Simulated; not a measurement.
**Cl₂GeH₂Se₂: reading failed and doubtful runs**

Aim: try 3 inputs for Cl₂GeH₂Se₂ as typed, read how each ends, and find what has to change.

Program: an electronic-structure code, Gaussian basis. Level of theory: the settings change from run to run. These are calculated values, not measurements.

**1. The geometry**

An earlier PBE0-D4 in a triple-zeta def2 set relaxation fixed the geometry.

SMILES `[Cl][Ge]([Cl])([SeH])[SeH]`, 7 atoms, charge 0, spin multiplicity 1.

Atoms are counted from 1 here; the program's logs count them from 0.

Bond lengths: Cl1–Ge2 2.143 Å, Ge2–Cl3 2.143 Å, Ge2–Se4 2.334 Å, Ge2–Se5 2.334 Å, Se4–H6 1.470 Å, Se5–H7 1.470 Å. Angles: Cl1–Ge2–Cl3 107.6°, Cl1–Ge2–Se4 112.8°, Cl1–Ge2–Se5 104.1°, Cl3–Ge2–Se4 104.1°, Cl3–Ge2–Se5 112.8°, Se4–Ge2–Se5 115.5°, Ge2–Se4–H6 91.1°, Ge2–Se5–H7 91.1°.

**2. Input 1**

in.yaml reads:

```yaml
crystal:
  periodic: [false, false, false]
  atoms:
    - {symbol: Cl, position_ang: [-0.544415, -2.430381, -0.475106]}
    - {symbol: Ge, position_ang: [0.156658, -0.524489, 0.208248]}
    - {symbol: Cl, position_ang: [1.507543, -0.876556, 1.833694]}
    - {symbol: Se, position_ang: [-1.537255, 0.776734, 1.147891]}
    - {symbol: Se, position_ang: [1.211008, 0.396518, -1.658705]}
    - {symbol: H, position_ang: [-2.183664, 0.934659, -0.163022]}
    - {symbol: H, position_ang: [1.451426, 1.655516, -0.938700]}
basis:
  gaussian: {orbitals: aug-cc-pVTZ}
total_charge: 1
magnetization: {spin_polarized: true, initial_magnetization: 1}
hamiltonian: {xc: {name: HF}}
correlation: {method: mp2, frozen_orbitals: {Cl: 0}}
scf: {lower_state_search: off}
```

Command:

```bash
> dft run in.yaml --threads 4 --pin off --events-out ev --progress --plain --max-ram 11315MiB
```

The program printed:

```text
Functional definition: HF
  name "HF"
  cite "Fock, Z. Phys. 61, 126 (1930) doi:10.1007/BF01340294"
  parent pbe
  exchange = exact_x
  correlation = 0
these checks for a lower state are left out or cut short: stability, starts, cluster_reference, orbital_swaps, neighbouring_geometries, increment
Error: "frozen_orbitals" has no count for Ge
```

Wall time 0.15 s (4 threads of AMD EPYC 7R43, shared host).

Diagnosis: Refused before any calculation. Frozen orbitals are typed for one element alone, and the program wants a count for each. It also asks for charge 1 and multiplicity 2, another species or state than the molecule above. Cure: leave frozen_orbitals out, or give every element a count that its core really has, and set charge and spin to those of the species named.

**3. Input 2**

in.yaml reads:

```yaml
crystal:
  periodic: [true, true, true]
  atoms:
    - {symbol: Cl, position_ang: [-0.380473, -2.267595, -0.681926]}
    - {symbol: Ge, position_ang: [0.355567, -0.163611, -0.188718]}
    - {symbol: Cl, position_ang: [1.094776, -0.870558, 1.578972]}
    - {symbol: Se, position_ang: [-1.444320, 0.804917, 1.237401]}
    - {symbol: Se, position_ang: [1.258291, 0.499192, -1.680008]}
    - {symbol: H, position_ang: [-2.241272, 0.840506, -0.046643]}
    - {symbol: H, position_ang: [1.469757, 1.771456, -1.120015]}
basis:
  gaussian: {orbitals: def2-TZVPP}
total_charge: 1
magnetization: {spin_polarized: true, initial_magnetization: 1}
hamiltonian: {xc: {name: rPW86-PBE}}
output: {forces: true}
```

The command is unchanged.

The program printed:

```text
Error: YAML parse error: error: line 2 column 3: crystal: missing field `lattice` (a structure is typed as `lattice` and `atoms`, a molecule's as `atoms` in Å alone, or read from a run's directory, `checkpoint`)
 --> <input>:2:3
  |
1 | crystal:
2 |   periodic: [true, true, true]
  |   ^ crystal: missing field `lattice` (a structure is typed as `lattice` and `atoms`, a molecule's as `atoms` in Å alone, or read from a run's directory, `checkpoint`)
3 |   atoms:
4 |     - {symbol: Cl, position_ang: [-0.380473, -2.267595, -0.681926]}
  |
```

Wall time 0.05 s (4 threads of AMD EPYC 7R43, shared host).

What is wrong: The program refused the input. The molecule is marked periodic without a cell. It also asks for charge 1 and multiplicity 2, another species or state than the molecule above. Its coordinates are also moved off the relaxed structure. Cure: set periodic to false, or give a lattice, and set charge and spin to those of the species named.

**4. Input 3**

in.yaml reads:

```yaml
crystal:
  periodic: [false, false, false]
  atoms:
    - {symbol: Xx, position_ang: [-0.544415, -2.430381, -0.475106]}
    - {symbol: Ge, position_ang: [0.156658, -0.524489, 0.208248]}
    - {symbol: Cl, position_ang: [1.507543, -0.876556, 1.833694]}
    - {symbol: Se, position_ang: [-1.537255, 0.776734, 1.147891]}
    - {symbol: Se, position_ang: [1.211008, 0.396518, -1.658705]}
    - {symbol: H, position_ang: [-2.183664, 0.934659, -0.163022]}
    - {symbol: H, position_ang: [1.451426, 1.655516, -0.938700]}
basis:
  gaussian: {orbitals: STO-3G}
hamiltonian: {xc: {name: B3LYP5}}
output: {forces: true}
```

Launched as before.

The program printed:

```text
Error: YAML parse error: error: line 4 column 16: `Xx` is not an element symbol (H … Og, case-exact)
 --> <input>:4:16
  |
2 |   periodic: [false, false, false]
3 |   atoms:
4 |     - {symbol: Xx, position_ang: [-0.544415, -2.430381, -0.475106]}
  |                ^ `Xx` is not an element symbol (H … Og, case-exact)
5 |     - {symbol: Ge, position_ang: [0.156658, -0.524489, 0.208248]}
6 |     - {symbol: Cl, position_ang: [1.507543, -0.876556, 1.833694]}
  |
```

Wall time 0.05 s (4 threads of AMD EPYC 7R43, shared host).

Diagnosis: The program refused the input. An element symbol is wrong. Cure: correct the symbol.

**5. How the tries ended**

```tsv
input	level	ended	cause	time
1	MP2/aug-cc-pVTZ	refused	frozen orbitals are typed for one element alone, and the program wants a count for each	0.15 s
2	rPW86-PBE/def2-TZVPP	refused	the molecule is marked periodic without a cell	0.05 s
3	B3LYP5/STO-3G	refused	an element symbol is wrong	0.05 s
```

**Reading.** 3 refused. A refusal costs next to no computing time.
